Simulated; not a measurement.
**Ta3Sb (Pm-3n): relaxation of cell and ions from a Python script**

What cell does Ta3Sb (Pm-3n) relax to? Aim: a relaxation of cell and ions, for Ta3Sb (Pm-3n), run from a script.

Program: an electronic-structure code, driven from Python. Level of theory: DFT PBEsol, plane waves, PAW. These are calculated values, not measurements.

**Measured values to compare with.**

“Superconducting properties of the spin Hall candidate Ta3Sb with eightfold degeneracy”, 2022, arxiv:2204.13579 reports, for a powder of Ta3Sb at 300 K: lattice constant a 5.274 ± 0.002 Å.

How close the calculation comes is told below.

**1. The structure**

It takes space group Pm-3n (No. 223, cubic). Conventional cell: a = 5.265 Å, b = 5.265 Å, c = 5.265 Å, α = 90.00°, β = 90.00°, γ = 90.00°. Ta (site symmetry -4m2) has 2 Ta at 2.63 Å and 4 Sb at 2.94 Å as nearest neighbours. Sb (site symmetry m-3) has 12 Ta at 2.94 Å as nearest neighbours.

The script holds or builds the structure itself.

**2. Script**

Input file ta3sb.py:

```python
'''Cell relaxation of Ta3Sb.'''

import json

import dft
from ase import Atoms
from ase.data import atomic_numbers
from ase.io import write
from ase.neighborlist import neighbor_list
import numpy as np
import spglib

def edges_and_angles(cell):
    cell = np.asarray(cell)
    a, b, c = np.linalg.norm(cell, axis=1)
    cosines = cell[1] @ cell[2] / (b * c), cell[0] @ cell[2] / (a * c), cell[0] @ cell[1] / (a * b)
    return (a, b, c, *np.degrees(np.arccos(cosines)))


def main() -> None:
    cell = (
        dft.Lattice.cubic(5.265)
        .space_group(223)
        .atom('Ta', (0.25, 0.0, 0.5))
        .atom('Sb', (0.0, 0.0, 0.0))
    )

    # every cell quantity that the symmetry leaves free
    calculation = (
        cell.calculation()
        .kpoints(density=4.5)  # sampling of the Brillouin zone
        .occupations('gaussian')  # fractional filling near the Fermi level
        .pseudopotentials('paw')
        .functional(dft.Functional.PBESOL)
        .relax(cell=True, stress_tolerance=0.1)  # relax until the tolerances are met
    )
    done = calculation.run(threads=1, pin='off', events_out='events.ndjson')
    with open('events.ndjson') as stream:
        events = [json.loads(line) for line in stream]
    steps = [e['data'] for e in events if e['event'] == 'relax_step']
    summary = done.report
    print('step   energy (eV)     max comp. (eV/A)   P (GPa)  SCF')
    for s in steps:
        print(f'{s["step"]:4d} {s["lagrangian_ev"]:15.5f} {s["allowed_force_max_ev_ang"]:12.4f} {s["pressure_gpa"]:10.3f} {s["n_scf"]:5d}')

    first, last = steps[0], steps[-1]
    symbols = [site.symbol for site in done.lattice.sites]
    print(f'energy gained {first["lagrangian_ev"] - last["lagrangian_ev"]:.4f} eV in {len(steps) - 1} steps')
    for label, vectors in (('before', first['cell_ang']), ('after', done.lattice.cell_ang)):
        print(label, 'a b c (A) {:.4f} {:.4f} {:.4f}  angles {:.2f} {:.2f} {:.2f}'.format(*edges_and_angles(vectors)), f' V = {abs(np.linalg.det(vectors)):.3f} A^3')
    print('final stress xx yy zz (GPa, compression positive):', np.round(np.diag(summary['stress_gpa']), 3) + 0.0)

    fractions = [site.position_frac for site in done.lattice.sites]
    numbers = [atomic_numbers[s] for s in symbols]
    for tolerance in (1e-3, 1e-2, 1e-1):
        print(f'space group at {tolerance} A:', spglib.get_spacegroup((done.lattice.cell_ang, fractions, numbers), symprec=tolerance))

    relaxed = Atoms(symbols, positions=[site.position_ang for site in done.lattice.sites], cell=done.lattice.cell_ang, pbc=True)
    write('relaxed.vasp', relaxed, format='vasp')

    final = Atoms(symbols, positions=last['positions_ang'], cell=done.lattice.cell_ang, pbc=True)
    i, j, d = neighbor_list('ijd', final, 4.5)
    print('neighbours within 1.2 times the shortest distance of each atom (A)')
    for atom in range(len(final)):
        near = [m for m in np.argsort(d) if i[m] == atom]
        shell = [m for m in near if d[m] < 1.2 * d[near[0]]]
        print(f'{symbols[atom]}{atom} ({len(shell)}):', ', '.join(f'{symbols[j[m]]} {d[m]:.3f}' for m in shell))

    print(f'free energy      {summary["free_energy_ev"]:.5f} eV')
    print(f'per atom         {summary["free_energy_ev"] / len(done.lattice.sites):.5f} eV')
    print(f'SCF iterations   {summary["n_iterations"]}  (converged: {summary["converged"]})')

    terms = summary['components']
    print({name: round(terms[name], 3) for name in ('e_kinetic', 'e_hartree', 'e_xc', 'e_local', 'e_nonlocal')})


if __name__ == '__main__':
    main()
```

**3. The calls as engine input**

The engine receives this input:

```yaml
crystal:
  lattice:
    bravais: cubic
    a: 5.265
  space_group: 223
  atoms:
    - { symbol: Ta, position: [0.25, 0.0, 0.5] }
    - { symbol: Sb, position: [0.0, 0.0, 0.0] }
kpoints:
  mp_grid:
    kspacing: 0.2222222222222222
hamiltonian:
  xc: pbesol
  pseudopotentials:
    kind: paw
scf:
  occupations:
    method: gaussian
relax:
  cell:
    stress_tol: 0.1
```

**4. The run**

Launch:

```bash
$ python ta3sb.py
```

Output:

```text
DeckWarning: basis.ecutwfc = 420 eV, auto-derived from the records' recommended cutoffs: set by Ta (normal level)
step   energy (eV)     max comp. (eV/A)   P (GPa)  SCF
   1    -71656.38056       0.0000     -2.957     6
   2    -71656.13932       0.0000     12.011     5
   3    -71656.40161       0.0000     -0.256     7
   4    -71656.40183       0.0000      0.006     6
   5    -71656.40103       0.0000      0.003     7
energy gained 0.0205 eV in 4 steps
before a b c (A) 5.2650 5.2650 5.2650  angles 90.00 90.00 90.00  V = 145.947 A^3
after a b c (A) 5.2385 5.2385 5.2385  angles 90.00 90.00 90.00  V = 143.758 A^3
final stress xx yy zz (GPa, compression positive): [0.003 0.003 0.003]
space group at 0.001 A: Pm-3n (223)
space group at 0.01 A: Pm-3n (223)
space group at 0.1 A: Pm-3n (223)
neighbours within 1.2 times the shortest distance of each atom (A)
Ta0 (6): Ta 2.619, Ta 2.619, Sb 2.928, Sb 2.928, Sb 2.928, Sb 2.928
Ta1 (6): Ta 2.619, Ta 2.619, Sb 2.928, Sb 2.928, Sb 2.928, Sb 2.928
Ta2 (6): Ta 2.619, Ta 2.619, Sb 2.928, Sb 2.928, Sb 2.928, Sb 2.928
Ta3 (6): Ta 2.619, Ta 2.619, Sb 2.928, Sb 2.928, Sb 2.928, Sb 2.928
Ta4 (6): Ta 2.619, Ta 2.619, Sb 2.928, Sb 2.928, Sb 2.928, Sb 2.928
Ta5 (6): Ta 2.619, Ta 2.619, Sb 2.928, Sb 2.928, Sb 2.928, Sb 2.928
Sb6 (12): Ta 2.928, Ta 2.928, Ta 2.928, Ta 2.928, Ta 2.928, Ta 2.928, Ta 2.928, Ta 2.928, Ta 2.928, Ta 2.928, Ta 2.928, Ta 2.928
Sb7 (12): Ta 2.928, Ta 2.928, Ta 2.928, Ta 2.928, Ta 2.928, Ta 2.928, Ta 2.928, Ta 2.928, Ta 2.928, Ta 2.928, Ta 2.928, Ta 2.928
free energy      -71656.40103 eV
per atom         -8957.05013 eV
SCF iterations   7  (converged: True)
{'e_kinetic': 2628.304, 'e_hartree': 2263.619, 'e_xc': -1583.322, 'e_local': -5590.721, 'e_nonlocal': 842.388}
```

(Warnings from the package without file and line.)

Wall time 74 s (1 thread of Intel Xeon Platinum 8375C at 2.90GHz (Ice Lake), shared host); peak memory 0.63 GiB.

File relaxed.vasp afterwards:

```text
Ta Sb
 1.0000000000000000
     5.2385429420652860   -0.0000000000000000   -0.0000000000000000
     0.0000000000000003    5.2385429420652860   -0.0000000000000000
     0.0000000000000003    0.0000000000000003    5.2385429420652860
 Ta  Sb
   6   2
Cartesian
  1.3096357355163215  0.0000000000000002  2.6192714710326430
  0.0000000000000002  2.6192714710326430  1.3096357355163215
  0.0000000000000004  2.6192714710326430  3.9289072065489639
  2.6192714710326430  1.3096357355163215 -0.0000000000000000
  2.6192714710326430  3.9289072065489639 -0.0000000000000000
  3.9289072065489639  0.0000000000000002  2.6192714710326430
 -0.0000000000000000  0.0000000000000000 -0.0000000000000000
  2.6192714710326430  2.6192714710326430  2.6192714710326430
```

Lines on the test bed's own set-up are left out of the output.

A comment line of the script is reworded here; the code is as run.

**5. Size and end state of the run**

The report of the run holds:

| item | value |
| --- | --- |
| SCF cycles in all | 31 |
| k-points solved | 20 |
| plane waves | 2801 |
| bands | 65 |
| valence electrons | 108 |
| free energy (eV) | -71656.40103 |
| Fermi level (eV) | 18.884 |
| lowest empty less highest filled level on the mesh, by band count (eV) | -0.559 |
| pressure (GPa; positive when compressed) | 0.00 |

**6. Path of the relaxation**

Relaxation path:

| step | energy from step 1 (eV/cell) | largest force component (eV/Å) | pressure (GPa) | volume (Å³) |
| --- | --- | --- | --- | --- |
| 1 | 0.0000 | 0.0000 | -2.96 | 145.95 |
| 2 | 0.2412 | 0.0000 | 12.01 | 136.34 |
| 3 | -0.0210 | 0.0000 | -0.26 | 143.94 |
| 4 | -0.0213 | 0.0000 | 0.01 | 143.76 |
| 5 | -0.0205 | 0.0000 | 0.00 | 143.76 |

Step 1 is the start. Step 5 repeats the geometry before it on a plane-wave basis chosen anew for that cell, so its energy need not be comparable with the rows above. Step 2 was tried and not accepted.

|  | before | after | change |
| --- | --- | --- | --- |
| a (Å) | 5.265 | 5.239 | -0.5 % |
| b (Å) | 5.265 | 5.239 | -0.5 % |
| c (Å) | 5.265 | 5.239 | -0.5 % |
| volume (Å³/atom) | 18.24 | 17.97 | -1.5 % |
| shortest distance (Å) | 2.632 | 2.619 | -0.5 % |
| space group (0.01 Å) | Pm-3n | Pm-3n | same |

The run keeps the 48 symmetry operations of the start, so it could not have lowered the symmetry.

**7. Outcome**

| quantity | value |
| --- | --- |
| free energy | -71656.4010 eV (-8957.0501 eV/atom) |
| moves of the relaxation | 2 |
| energy gained (ahead of the last change of basis) | 2.7 meV/atom |
| last largest force component | 0.0000 eV/Å |
| relaxed conventional cell | a = 5.239 Å, b = 5.239 Å, c = 5.239 Å, α = 90.00°, β = 90.00°, γ = 90.00° |
| space group at the end | Pm-3n |

In words: Against the measured lattice constant a of Ta3Sb, 5.274 Å (300 K; powder; “Superconducting properties of the spin Hall candidate Ta3Sb with eightfold degeneracy”, 2022, arxiv:2204.13579), the calculated 5.239 Å is off by -0.7 %. That is the cell relaxed with PBEsol, without thermal expansion or zero-point motion. Over 2 moves the cell shrank by 1.5 % in volume, and the space group stayed Pm-3n. Reading the output:
- The run is spin-unpolarised.
- Forces vanish by symmetry, so the ions can't move, and the end may be a saddle.
- The energy terms are those on the plane-wave grid, with the one-centre PAW part apart; the terms shown are only some of the summands, so they needn't add up to F.
- Energies along a relaxation are free energies. Rows at an unchanged volume are solved on a plane-wave basis chosen afresh for that cell, so the energy jumps there and such rows are no steps of the walk.
- Spin-orbit coupling, which matters for elements this heavy, is left out.
